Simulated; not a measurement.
**Si2Ru: the effect of functional**

Si2Ru:

```
Ru Si
1.0
     0.00000    2.87868    2.87868
     2.87868    0.00000    2.87868
     2.87868    2.87868    0.00000
Ru Si
1 2
Direct
  0.00000 0.00000 0.00000
  0.75000 0.75000 0.75000
  0.25000 0.25000 0.25000
```

The cell comes from a database or a generator and needn't be the stable form of this composition.

The cell isn't the ideal one: volume scaled by 1.04.

Alike in all runs:

| Item | Value |
| --- | --- |
| Program | unnamed code |
| Task | single point |
| Potentials or basis | built-in PAW |
| k mesh | 8 × 8 × 8 |
| Occupations | fermi-dirac, width 0.05 eV |
| Spin | no spin polarisation |

| functional | cutoff | pressure (GPa) |
| --- | --- | --- |
| LDA | 420 eV (not typed: the program's choice for these potentials) | ? |
| PBEsol | 420 eV (not typed: the program's choice for these potentials) | -10.4 |
| r2SCAN | 500 eV (not typed: the program's choice for these potentials) | -10.2 |

Question: What does the run with functional LDA give?

Answer: Pressure -12.9 GPa.

Caveats: the PAW data sets come from PBE, with cores solved anew for the run's functional, which leaves a small shift of forces and pressure.

Wall-clock times with 3 atoms in the input: LDA single point, 1.2 s; PBEsol single point, 1.4 s; r2SCAN single point, 3.4 s. They ran on one thread of Intel Xeon at 2.3 GHz. The times give a sense of scale, and aren't a controlled comparison. The hosts were shared, and the program was a development build.
